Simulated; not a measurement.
# MgZn3S4 (C2/m): reference runs

Aim: a first look at MgZn3S4 with PBE, on the cell as given and on a disturbed one.

Everything below comes from runs of the program. Logs are shortened: lines on timing, memory, paths and dates and some standing lists are left out, and cuts for length are marked.

### 1 The structure

Symmetry: C2/m, No. 12, monoclinic system. Conventional cell: a = 12.031 Å, b = 3.634 Å, c = 6.287 Å, α = 90.00°, β = 99.99°, γ = 90.00°. Around Zn (site symmetry m) lie 6 S at 2.53 to 2.58 Å. Zn (site symmetry 2/m) is surrounded by 6 S at 2.56 to 2.57 Å. S (site symmetry m) is surrounded by 4 Zn at 2.54 to 2.58 Å and 2 Mg at 2.60 Å. Around S (site symmetry m) lie 5 Zn at 2.53 to 2.57 Å and 1 Mg at 2.60 Å. Around Mg (site symmetry 2/m) lie 6 S at 2.60 Å.

The cell comes from a database or a generator and needn't be the stable form of this composition.

### 2 Single point, PBE

The input, input.yaml:

```yaml
crystal:
  lattice:
    - [6.015605, -1.817009, 0.0]
    - [6.015605, 1.817009, 0.0]
    - [-1.090408, 0.0, 6.191406]
  atoms:
    - { symbol: Zn, position: [0.249313, 0.249313, 0.74899] }
    - { symbol: Zn, position: [0.5, 0.5, 0.5] }
    - { symbol: Zn, position: [0.750687, 0.750687, 0.25101] }
    - { symbol: S, position: [0.372156, 0.372156, 0.127756] }
    - { symbol: S, position: [0.627844, 0.627844, 0.872244] }
    - { symbol: S, position: [0.873958, 0.873958, 0.620005] }
    - { symbol: S, position: [0.126042, 0.126042, 0.379995] }
    - { symbol: Mg, position: [0.0, 0.0, 0.0] }
hamiltonian:
  xc: pbe
  pseudopotentials: { kind: paw }
kpoints:
  mp_grid: { grid: [8, 8, 5] }
scf:
  occupations: { method: fermi_dirac, width: 0.05 }
output:
  forces: true
  stress: true
  eigenvalues: true
  write_density: true
  write_potential: true
  elf: true
  volumetric_format: npy
```

Potentials or basis: built-in PAW.

Run with:

```sh
dft run input.yaml --threads 4 --pin off --max-ram 10240MiB --backend cpu --events-out ev --progress --plain --runs-dir out
```

The log of the run:

```text
Warning: RAYON_NUM_THREADS=4 ignored (pool sized by the plan → 4); use --threads N
Engine: dft, aarch64-unknown-linux-gnu
Pseudopotentials: kind: paw
Pseudopotential: Zn, paw, valence charge 12, recommended cutoff 420 eV (normal), Zn.paw
Pseudopotential: S, paw, valence charge 6, recommended cutoff 420 eV (normal), S.paw
Pseudopotential: Mg, paw, valence charge 10, recommended cutoff 420 eV (normal), Mg.paw
Functional definition: PBE
  parameter kappa = 0.804
  parameter beta = 0.06672455060314922
  exchange = pbe_x(kappa = kappa, mu = beta*pi^2/3)
  correlation = pbe_c(beta = beta)
Crystal: 8 atoms, lattice volume = 135.349 Å³
Basis set: ecut = 420 eV, 2625 PW (Γ), exchange–correlation on 90×90×90 points (8 copies of the dense FFT grid, shifted against one another)
Bands: 43, of which v1, the nominal top of the filled ones, is band 35 counted from 1 (34 counted from 0)
Symmetry: 4 space group operations
Space group: C2/m (ITA 12), of the structure as read, at distance tolerance 5.1e-5 Å
k-points: 93 of 320
Non-local potential: Zn, projectors of the file, l = 0: 2, l = 1: 2, l = 2: 3, l = 3: 1
Non-local potential: S, projectors of the file, l = 0: 2, l = 1: 2, l = 2: 2
Non-local potential: Mg, projectors of the file, l = 0: 3, l = 1: 2, l = 2: 1
PAW form: soft (Blöchl's): semilocal exchange-correlation on the pseudo side does not see the compensation charge
PAW one-centre angular grid: Zn, 590 points (default); XC on 64 Gauss nodes
PAW one-centre angular grid: S, 110 points (default); XC on 64 Gauss nodes
PAW one-centre angular grid: Mg, 110 points (default); XC on 64 Gauss nodes
Initial density: superposition of atomic densities (neutral atoms: chi_scale 0, normalization atom), corrected by the library's trained network
Initial wavefunctions: pseudopotential atomic-orbital guess
Functional: x = pbe(κ = 0.804, μ = 0.2195149727645171), c = pbe(β = 0.06672455060314922)
SCF iter   1: F=—  HF=-15494.965720 eV  |F-HF|=—  |Δ(HF+E_count)|=         —  Δρ=1.62e-3  dr2=5.73e-3  ethr=1.77e-3  ⟨swp⟩=8.9  Hψ=19471  notcnv=0  defer=35
preconditioner: auto → Resta (q_TF=auto, 2.444 Å⁻¹)  ε∞=6.8  [insulator: Δε(μ)=0.372 eV  Ē_g=10.394 eV  σ=0.050 eV  W_gap=0.94  n_scr=32 (ndim 8)  ℏωp=25.1 eV  f_vac=0.000  D(μ)=0.02/eV (n_scr^D=0)  ε∞_Penn≈6.8]
SCF iter   2: F=—  HF=-15494.963533 eV  |F-HF|=—  |Δ(HF+E_count)|=   2.19e-3  Δρ=7.59e-4  dr2=9.93e-4  ethr=8.18e-6  ⟨swp⟩=2.1  Hψ=6805  notcnv=0  defer=105
SCF iter   3: F=—  HF=-15494.963516 eV  |F-HF|=—  |Δ(HF+E_count)|=   1.68e-5  Δρ=3.31e-4  dr2=1.67e-4  ethr=1.42e-6  ⟨swp⟩=2.0  Hψ=6371  notcnv=0  defer=105
SCF iter   4: F=—  HF=-15494.963466 eV  |F-HF|=—  |Δ(HF+E_count)|=   5.00e-5  Δρ=1.45e-4  dr2=2.53e-5  ethr=2.39e-7  ⟨swp⟩=2.0  Hψ=6217  notcnv=0  defer=105
SCF iter   5: F=—  HF=-15494.963456 eV  |F-HF|=—  |Δ(HF+E_count)|=   1.01e-5  Δρ=3.49e-5  dr2=2.08e-6  ethr=3.62e-8  ⟨swp⟩=2.9  Hψ=8050  notcnv=0  defer=105
SCF iter   6: F=—  HF=-15494.963456 eV  |F-HF|=—  |Δ(HF+E_count)|=   1.44e-7  Δρ=1.21e-5  dr2=2.53e-7  ethr=2.97e-9  ⟨swp⟩=2.8  Hψ=7664  notcnv=0  defer=105
SCF iter   7: F=-15494.963456 eV  HF=-15494.963456 eV  |F-HF|=1.68e-9  |Δ(HF+E_count)|=   7.20e-8  Δρ=3.02e-6  dr2=1.17e-8  ethr=1.43e-10  ⟨swp⟩=13.0  Hψ=27082  notcnv=0
SCF 1 converged in 7 iterations: F = -15494.963456 eV  dr2 = 1.17e-8
SCF converged after 7 iterations
Free energy (F): -15494.963456 eV
Harris-Foulkes:  -15494.963456 eV  (|F-HF|=1.68e-9)
Internal energy: -15494.963114 eV  (E = F + TS)
E sigma→0 (E₀):  -15494.963285 eV
Entropy (-TS):   -0.000342 eV (-0.043 meV/atom)
Fermi energy:    7.970359 eV
--- Per-component energies (eV) ---
  E_band       = -205.797225
  E_kinetic    = 898.702660
  E_local      = -7162.971043  (includes V_loc(G=0)·N_el)
  E_nonlocal   = 2060.616611
  E_hartree    = 2898.490932
  E_xc         = -828.419959
  E_vxc        = -542.712302  (∫ρ·V_xc dr)
  E_paw        = -8187.652559  (= ΣΔE_a)
  E_vpaw       = -1256.415137  (= ΣTr[D̂ρ^β])
  E_aug_tail   = -0.001035  (compensation charges beyond the density's cutoff)
  E_ewald      = -5173.728722
  E_smearing   = -0.000342  (= −TS)
  E_closure    = -0.000000  (closes the sum)
  Σ components = -15494.963456   (vs F -15494.963456, Δ=0.00e0)
--- Forces (eV/Å), atoms counted from 1 ---
  atom   1  Zn    -0.00169704     0.00000000    -0.01530831
  atom   2  Zn    -0.00000000    -0.00000000     0.00000000
  atom   3  Zn     0.00169704    -0.00000000     0.01530831
  atom   4  S     -0.00971226     0.00000000    -0.01172125
  atom   5  S      0.00971226    -0.00000000     0.01172125
  atom   6  S      0.01714874    -0.00000000    -0.01241362
  atom   7  S     -0.01714874     0.00000000     0.01241362
  atom   8  Mg    -0.00000000     0.00000000     0.00000000
  max |Σ_I F_I| component: 3.47e-18 eV/Å
--- Stress (GPa, compression-positive) ---
        0.195021      -0.000000      -0.010021
       -0.000000       0.148592       0.000000
       -0.010021       0.000000       0.200529
  P = ⅓ Tr σ = 0.1814 GPa (1.814 kbar)
--- Band table (eV; the first three rows and the last of 93) ---
  k-point 0: bands = ["-67.4549", "-34.2099", "-34.2094", "-34.2084", "-5.7959", "-4.2345", "-4.1444", "-4.1285", "0.9162", "1.2615", "1.2829", "1.2929", "1.3986", "1.4155", "1.4163", "1.4767", "1.4794", "1.5913", "1.5997", "1.6452", "1.6863", "1.7224", "1.7366", "2.3900", "2.9613", "3.1736", "5.0667", "5.4650", "6.0605", "6.4575", "7.2285", "7.2337", "7.2478", "7.4694", "7.4770", "9.6198", "10.2002", "11.0048", "11.6983", "13.5307", "13.5462", "14.1179", "14.4361"]
  k-point 1: bands = ["-67.4549", "-34.2099", "-34.2094", "-34.2084", "-5.6950", "-4.5031", "-4.1957", "-3.9828", "0.9909", "1.2457", "1.2909", "1.3361", "1.3514", "1.4005", "1.4695", "1.4753", "1.5053", "1.5963", "1.5964", "1.6402", "1.6798", "1.7115", "1.7606", "2.4643", "3.1019", "3.5276", "4.2799", "6.1498", "6.1501", "6.5233", "6.5269", "6.8322", "7.1210", "7.2279", "7.3515", "10.1764", "10.4971", "11.3493", "12.2000", "13.0194", "13.8514", "13.9872", "14.7528"]
  k-point 2: bands = ["-67.4549", "-34.2099", "-34.2094", "-34.2084", "-5.4113", "-4.9635", "-4.1079", "-4.0082", "1.1091", "1.2833", "1.3050", "1.3263", "1.4039", "1.4075", "1.4716", "1.4780", "1.5111", "1.5849", "1.6045", "1.6139", "1.6538", "1.7000", "1.7638", "2.7132", "3.1857", "4.0975", "4.3480", "5.2911", "5.5191", "6.3732", "6.6836", "6.8162", "6.8560", "7.1135", "7.1414", "10.6546", "11.3117", "11.6071", "12.5140", "13.9031", "13.9450", "14.6033", "14.6226"]
  k-point 92: bands = ["-67.4549", "-34.2099", "-34.2094", "-34.2084", "-4.9911", "-4.7363", "-4.6324", "-4.3696", "1.2213", "1.2407", "1.2923", "1.3380", "1.4071", "1.4099", "1.4419", "1.5066", "1.5172", "1.5568", "1.6247", "1.6459", "1.6657", "1.6765", "1.6916", "3.1536", "3.7061", "3.8957", "4.3495", "5.5890", "5.8135", "6.0489", "6.3492", "6.4040", "6.5776", "7.4049", "7.7632", "9.5384", "11.0566", "12.4794", "12.8184", "13.3611", "13.7327", "13.9568", "14.1292"]
```

Run time: 8.2 s. Hardware: 4 threads of Arm Neoverse V2, shared host; peak memory 0.75 GiB.

What came out:

```yaml
Free_energy: -15494.9635 eV
Pressure: 0.2 GPa
Largest_force: 0.021 eV/Å
Band_gap_on_the_k_mesh: 0.35 eV, indirect (least direct gap 0.53 eV)
```

Forces on the atoms (eV/Å):
```
Zn  -0.002  0.000 -0.015
Zn   0.000  0.000  0.000
Zn   0.002  0.000  0.015
S   -0.010  0.000 -0.012
S    0.010  0.000  0.012
S    0.017  0.000 -0.012
S   -0.017  0.000  0.012
Mg   0.000  0.000  0.000
```

Levels at points of the mesh, in eV from the valence-band top:
| k point | band 32 | band 33 | band 34 | band 35 | band 36 | band 37 | band 38 | band 39 |
| --- | --- | --- | --- | --- | --- | --- | --- | --- |
| (0.00, 0.00, 0.00) | -0.53 | -0.52 | -0.29 | -0.29 | 1.86 | 2.44 | 3.24 | 3.94 |
| (0.00, -0.50, 0.00) | -2.18 | -2.12 | -1.23 | -0.81 | 2.81 | 2.96 | 3.82 | 4.76 |
| (-0.50, -0.50, 0.00) | -0.32 | -0.30 | -0.20 | -0.18 | 0.35 | 3.91 | 4.05 | 4.23 |

Caveat: odd divisions of the mesh miss points on the zone boundary, where band edges often lie, so the gap on the mesh can be too wide. As with any semilocal functional, this PBE gap is likely too small.

### 3 Single point, PBE (atoms moved at random, drawn with an rms of 0.05 Å)

The input, input.yaml:

```yaml
crystal:
  lattice:
    - [6.015605, -1.817009, 0.0]
    - [6.015605, 1.817009, 0.0]
    - [-1.090408, 0.0, 6.191406]
  atoms:
    - { symbol: Zn, position: [0.241553, 0.259075, 0.755382] }
    - { symbol: Zn, position: [0.487742, 0.510912, 0.495827] }
    - { symbol: Zn, position: [0.756777, 0.750676, 0.247521] }
    - { symbol: S, position: [0.366083, 0.378862, 0.131993] }
    - { symbol: S, position: [0.60972, 0.645997, 0.872368] }
    - { symbol: S, position: [0.871136, 0.872354, 0.623494] }
    - { symbol: S, position: [0.122848, 0.132896, 0.385098] }
    - { symbol: Mg, position: [-0.013216, 0.004691, -0.001743] }
hamiltonian:
  xc: pbe
  pseudopotentials: { kind: paw }
kpoints:
  mp_grid: { grid: [8, 8, 5] }
scf:
  occupations: { method: fermi_dirac, width: 0.05 }
output:
  forces: true
  stress: true
  eigenvalues: true
```

Potentials or basis: built-in PAW.

Run with:

```sh
dft run input.yaml --threads 4 --pin off --max-ram 10240MiB --backend cpu --events-out ev --progress --plain --runs-dir out
```

The log of the run:

```text
Warning: RAYON_NUM_THREADS=4 ignored (pool sized by the plan → 4); use --threads N
[... 1 set-up line as earlier in the session ...]
[... 72 lines left out ...]
  P = ⅓ Tr σ = 0.3171 GPa (3.171 kbar)
--- Band table (eV; the first three rows and the last of 162) ---
  k-point 0: bands = ["-67.5115", "-34.2700", "-34.2645", "-34.2628", "-5.8152", "-4.3518", "-4.1357", "-4.0146", "0.9176", "1.2412", "1.2899", "1.2962", "1.3851", "1.4043", "1.4403", "1.4880", "1.4957", "1.5973", "1.6136", "1.6506", "1.6948", "1.7286", "1.7430", "2.3941", "2.9242", "3.2321", "5.0586", "5.4718", "5.9786", "6.5231", "7.1879", "7.1956", "7.2590", "7.5281", "7.5372", "9.6355", "10.2121", "10.9892", "11.6905", "13.5341", "13.5502", "14.0540"]
  k-point 1: bands = ["-67.5115", "-34.2700", "-34.2645", "-34.2628", "-5.7145", "-4.5603", "-4.1725", "-3.9432", "0.9972", "1.2309", "1.2999", "1.3329", "1.3495", "1.3878", "1.4794", "1.4905", "1.5164", "1.6019", "1.6125", "1.6450", "1.6859", "1.7213", "1.7702", "2.4673", "3.0750", "3.5647", "4.2783", "6.0585", "6.1660", "6.5015", "6.5910", "6.8704", "7.0886", "7.2360", "7.4141", "10.2062", "10.4838", "11.3474", "12.1855", "13.0149", "13.8503", "13.9621"]
  k-point 2: bands = ["-67.5115", "-34.2700", "-34.2645", "-34.2628", "-5.4291", "-5.0000", "-4.1111", "-3.9644", "1.1297", "1.2704", "1.3143", "1.3177", "1.3903", "1.4069", "1.4795", "1.4832", "1.5208", "1.5978", "1.6144", "1.6185", "1.6592", "1.7142", "1.7760", "2.7123", "3.1775", "4.0441", "4.4073", "5.2544", "5.5916", "6.2591", "6.7187", "6.8316", "6.8866", "7.1264", "7.1802", "10.6633", "11.3533", "11.6058", "12.4492", "13.8459", "13.9473", "14.5035"]
  k-point 161: bands = ["-67.5115", "-34.2700", "-34.2645", "-34.2628", "-5.0883", "-4.7014", "-4.6306", "-4.3230", "1.2101", "1.2510", "1.3028", "1.3191", "1.4008", "1.4220", "1.4545", "1.5158", "1.5292", "1.5505", "1.6202", "1.6578", "1.6787", "1.6835", "1.7029", "3.1704", "3.7281", "3.8631", "4.3619", "5.6070", "5.8115", "6.0143", "6.3080", "6.4249", "6.6057", "7.4026", "7.8155", "9.5607", "11.0547", "12.4360", "12.8271", "13.3275", "13.7134", "14.0054"]
```

Wall time 16 s (4 threads of Arm Neoverse V2, shared host); peak memory 0.92 GiB.

What came out:

| Property | Result |
| --- | --- |
| Free energy | -15494.9274 eV |
| Pressure | 0.3 GPa |
| Largest force | 0.377 eV/Å |
| Band gap on the k mesh | 0.33 eV, indirect (least direct gap 0.51 eV) |

Forces in eV/Å, atoms in the order of the input:
```
Zn  -0.146  0.021 -0.224
Zn   0.184 -0.025  0.124
Zn  -0.345  0.072  0.122
S    0.042 -0.039 -0.012
S   -0.084 -0.076  0.169
S    0.156 -0.017 -0.049
S   -0.178  0.062 -0.194
Mg   0.371  0.003  0.065
```

Levels at points of the mesh, in eV from the valence-band top:
```
             k point  band 31  band 32  band 33  band 34  band 35  band 36  band 37  band 38  band 39  band 40
  (0.00, 0.00, 0.00)    -0.63    -0.62    -0.56    -0.29    -0.28     1.82     2.40     3.17     3.88     5.72
 (0.00, -0.50, 0.00)    -2.29    -2.26    -2.08    -1.31    -0.80     2.80     2.91     3.74     4.71     5.72
 (-0.50, 0.00, 0.00)    -2.33    -2.19    -2.09    -1.29    -0.82     2.80     2.95     3.76     4.65     5.70
(-0.50, -0.50, 0.00)    -0.75    -0.36    -0.32    -0.23    -0.18     0.33     3.82     3.97     4.21     4.95
```

Caveat: odd divisions of the mesh miss points on the zone boundary, where band edges often lie, so the gap on the mesh can be too wide. A k mesh can miss the band edges.
